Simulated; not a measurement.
# BaTiO3 (Barioperovskite): the effect of Hubbard term

Crystal: BaTiO3 (Barioperovskite).

```xyz
5
Lattice="3.9855 0.0000 0.0000 0.0000 2.8369 2.8451 0.0000 -2.8369 2.8451" Properties=species:S:1:pos:R:3 pbc="T T T"
Ba    0.0000    0.0000    0.0000
Ti    1.9928    0.0000    2.9157
O     1.9928    1.3804    4.2594
O     1.9928   -1.3804    4.2594
O     0.0000    0.0000    2.7735
```

Alike in all runs:

| Item | Value |
| --- | --- |
| Program | unnamed code |
| Task | projected density of states |
| Functional | LDA |
| Potentials or basis | built-in PAW |
| Cutoff | 420 eV (not typed: the program's choice for these potentials) |
| k mesh | 7 × 7 × 7 |
| Occupations | fermi-dirac, width 0.05 eV |
| Spin | no spin polarisation |
| Hubbard projectors | ortho-atomic (the default) |
| Double counting | fll (the default) |

Question: One run gave: gap on the mesh 2.60 eV; pressure -6.6 GPa; largest force 0.24 eV/Å. Which Hubbard term did it use?
A. Ti d U = 2 eV
B. Ti d U = 6 eV
C. Ti d U = 8 eV
D. none
E. Ti d U = 3 eV

Answer: B.

```csv
Hubbard term,gap on the mesh (eV),pressure (GPa),largest force (eV/Å)
none,1.90,-8.7,0.33
Ti d U = 1 eV,1.99,-8.4,0.30
Ti d U = 2 eV,2.09,-8.1,0.27
Ti d U = 3 eV,2.20,-7.8,0.24
Ti d U = 4 eV,2.32,-7.4,0.23
Ti d U = 5 eV,2.46,-7.0,0.24
Ti d U = 6 eV,2.60,-6.6,0.24
Ti d U = 8 eV,2.93,-5.7,0.32
```

Caveats: odd divisions of the mesh miss points on the zone boundary, where band edges often lie, so the gap on the mesh can be too wide; spin-orbit coupling is left out, which moves the levels of the heavy elements; the PAW data sets come from PBE, with cores solved anew for the run's functional, which leaves a small shift of forces and pressure; the density of states is complete only up to the lowest level of the last band computed.

A k mesh can miss the band edges.

A gap of «none» marks a metal or a gap under the smearing width.

Run times: 8 timed runs behind this (inputs of 5 atoms) took 14 to 16 s of wall time each (median 15 s), on 2 threads of Intel Xeon 6975P-C (Granite Rapids). Launch command: `dft run input.yaml --threads 2 --pin off --max-ram 5632MiB --backend cpu --events-out ev --progress --plain --runs-dir out`. The hosts were shared, and the program was a development build.
